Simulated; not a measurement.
# Molecular dynamics of Cs7In2Sb2Cl24

The input (input.yaml):

```yaml
accuracy: low
crystal:
  lattice:
    - [-7.830497, -7.830497, 0.0]
    - [7.830497, -7.830497, 0.0]
    - [0.0, 0.0, 10.885613]
  atoms:
    - { symbol: Cs, position: [0.26860199, 0.65008812, 0.70815749] }
    - { symbol: Cs, position: [0.22592765, 0.29029068, 0.17673004] }
    - { symbol: Cs, position: [0.30854967, 0.78824785, 0.18763884] }
    - { symbol: In, position: [0.51133633, 0.4886528, 0.01993166] }
    - { symbol: Sb, position: [0.00305038, 0.55606609, 0.4836284] }
    - { symbol: Cl, position: [0.52948862, 0.46104744, 0.77361523] }
    - { symbol: Cl, position: [0.01651227, 0.6300034, 0.28141646] }
    - { symbol: Cl, position: [0.78506606, 0.60275859, 0.48318448] }
    - { symbol: Cl, position: [0.29960542, 0.55689934, -0.02322314] }
    - { symbol: Cl, position: [0.02438645, 0.75788866, 0.57450726] }
    - { symbol: Cl, position: [-0.05209887, 0.24181355, 0.0270557] }
    - { symbol: Cl, position: [0.50900672, 0.51484837, 0.24044893] }
    - { symbol: Cl, position: [-0.00296652, 0.49010003, 0.69742507] }
    - { symbol: Cl, position: [0.21742273, 0.51935903, 0.47156789] }
    - { symbol: Cl, position: [0.7448449, 0.46478312, 0.03303593] }
    - { symbol: Cl, position: [-0.04258687, 0.38477457, 0.37796162] }
    - { symbol: Cl, position: [0.00437531, 0.69823474, 0.02900501] }
    - { symbol: Cs, position: [0.73207263, 0.17404298, 0.83717876] }
    - { symbol: Cs, position: [0.76808535, 0.82233264, 0.24022307] }
    - { symbol: Cs, position: [0.69639046, 0.28265468, 0.24886674] }
    - { symbol: Cs, position: [0.74745958, 0.66207827, 0.81017397] }
    - { symbol: In, position: [0.03861209, -0.02359102, -0.04837298] }
    - { symbol: Sb, position: [0.45890065, 0.00863985, 0.5412616] }
    - { symbol: Cl, position: [-0.01105485, -0.0127656, 0.71365304] }
    - { symbol: Cl, position: [0.44489334, 0.08292341, 0.33565381] }
    - { symbol: Cl, position: [0.24539537, -0.02953623, 0.5351819] }
    - { symbol: Cl, position: [0.82142916, -0.05564931, -0.00706429] }
    - { symbol: Cl, position: [0.42965865, 0.19908334, 0.63930344] }
    - { symbol: Cl, position: [0.5809587, 0.7105577, 0.06022594] }
    - { symbol: Cl, position: [0.07073386, 0.01000963, 0.1704695] }
    - { symbol: Cl, position: [0.49175201, -0.08721863, 0.72863264] }
    - { symbol: Cl, position: [0.68088387, 0.0329418, 0.51045358] }
    - { symbol: Cl, position: [0.25029418, -0.05313251, -0.07877854] }
    - { symbol: Cl, position: [0.48069178, 0.81423494, 0.44682587] }
    - { symbol: Cl, position: [0.46113771, 0.25787613, 0.02231374] }
basis:
  ecutwfc: 420.0
kpoints:
  mp_grid: { grid: [1, 1, 1] }
hamiltonian:
  xc: pbesol
scf:
  occupations: { method: fermi_dirac, width: 0.05 }
  lower_state_search: "off"
md:
  timestep: 2
  n_steps: 400
  ensemble: nvt_nose_hoover
  temperature: 910.0
  initial_velocities: maxwell_boltzmann
  seed: 994463
  nose_hoover: { tau: 100.0, chain_length: 3 }
```

Run as:

```bash
$ dft run input.yaml --threads 4 --pin off --max-ram 10240MiB --backend cpu --events-out ev --progress --plain --runs-dir out
```

It goes on from the last frame of an earlier run, with new velocities.

Output, in part (step lines):

```
md step     0: t =     0.00 fs  T =   910.0 K  F+E_penalty+E_count = -88469.68779844 eV  E_kin = 3.999304 eV  conserved = -88465.68849408 eV  (18 SCF iters)
md step     1: t =     2.00 fs  T =   904.4 K  F+E_penalty+E_count = -88469.66296241 eV  E_kin = 3.974509 eV  conserved = -88465.68845588 eV  (13 SCF iters)
md step     2: t =     4.00 fs  T =   896.9 K  F+E_penalty+E_count = -88469.63019386 eV  E_kin = 3.941784 eV  conserved = -88465.68843500 eV  (12 SCF iters)
md step     3: t =     6.00 fs  T =   887.8 K  F+E_penalty+E_count = -88469.59002702 eV  E_kin = 3.901700 eV  conserved = -88465.68842104 eV  (12 SCF iters)
md step     4: t =     8.00 fs  T =   877.1 K  F+E_penalty+E_count = -88469.54294206 eV  E_kin = 3.854782 eV  conserved = -88465.68839777 eV  (12 SCF iters)
md step     5: t =    10.00 fs  T =   865.0 K  F+E_penalty+E_count = -88469.48960760 eV  E_kin = 3.801754 eV  conserved = -88465.68834556 eV  (6 SCF iters)
md step     6: t =    12.00 fs  T =   851.9 K  F+E_penalty+E_count = -88469.43116924 eV  E_kin = 3.743816 eV  conserved = -88465.68824553 eV  (5 SCF iters)
md step     7: t =    14.00 fs  T =   838.0 K  F+E_penalty+E_count = -88469.36951658 eV  E_kin = 3.682908 eV  conserved = -88465.68808534 eV  (5 SCF iters)
[... lines left out ...]
```

The steps, from the saved trajectory:

```csv
time (fs),T (K),potential energy less start (eV),conserved less start (meV/atom)
0,910,0.000,0.00
26,786,0.557,0.05
52,920,0.030,0.00
78,946,-0.005,-0.01
104,860,0.465,0.04
130,1045,-0.216,-0.01
156,987,0.173,0.01
182,889,0.735,0.04
208,982,0.536,0.02
234,821,1.490,0.05
260,959,1.208,0.00
286,1042,1.230,0.05
312,1063,1.445,0.04
338,1075,1.570,0.06
364,1262,0.800,0.02
390,1186,0.925,0.03
416,1049,1.125,0.02
442,782,1.953,0.09
468,1088,0.344,0.00
494,1124,-0.131,0.02
520,962,0.248,0.01
546,723,1.123,0.03
572,800,0.752,0.04
598,976,-0.008,-0.02
624,949,0.105,0.00
650,1002,-0.158,0.03
676,1036,-0.411,0.01
702,988,-0.382,0.02
728,896,-0.211,0.02
754,871,-0.332,0.01
780,908,-0.720,0.00
```

The run went to its last step. The conserved energy stayed within 0.09 meV per atom of its start (net change 0.014 meV per atom), so the integration is sound. A run of 0.8 ps of so small a system gives no equilibrium averages. Limits of this set-up: coarse k mesh, odd electron count without spin, a small cell, in which the defect meets its images, a typed lattice constant that wasn't relaxed here, low accuracy level.

Mean squared displacements from the first frame to the last, about the centre of mass: Cs 1.66 Å², In 0.60 Å², Sb 0.82 Å², Cl 1.90 Å².

Last frame:

```xyz
35
Lattice="-7.8305 -7.8305 0.0000 7.8305 -7.8305 0.0000 0.0000 0.0000 10.8856" Properties=species:S:1:pos:R:3
Cs 4.598 -7.676 8.065
Cs -0.577 -4.210 2.543
Cs 3.610 -7.550 2.227
In 0.254 -7.958 -0.259
Sb 3.607 -3.619 5.517
Cl 0.985 -8.151 8.140
Cl 3.213 -3.311 3.137
Cl -2.429 -9.550 5.265
Cl 2.238 -6.442 -0.604
Cl 5.482 -5.214 4.940
Cl 1.599 -1.684 0.312
Cl 0.149 -7.913 2.334
Cl 4.209 -3.917 7.979
Cl 1.979 -5.652 5.198
Cl -1.515 -9.828 -0.353
Cl 1.872 -2.559 6.543
Cl 6.154 -5.756 0.505
Cs -4.024 -8.212 8.267
Cs -0.358 -11.541 2.979
Cs -3.419 -7.934 1.876
Cs 0.296 -11.760 8.644
In -0.494 0.038 0.336
Sb -3.891 -4.091 5.505
Cl 0.083 0.513 8.825
Cl -4.319 -4.181 3.163
Cl -1.970 -2.417 5.016
Cl -6.005 -5.730 0.465
Cl -2.368 -5.855 5.048
Cl 2.149 -9.979 -0.198
Cl 0.165 0.429 2.667
Cl -3.295 -3.796 7.832
Cl -5.647 -5.830 6.003
Cl -2.140 -1.652 0.394
Cl 2.159 -10.262 5.782
Cl -1.469 -6.104 -0.389
```

Time of the run: 32 min on 4 threads of Arm Neoverse V1, on a shared host, peak memory 1.3 GiB.
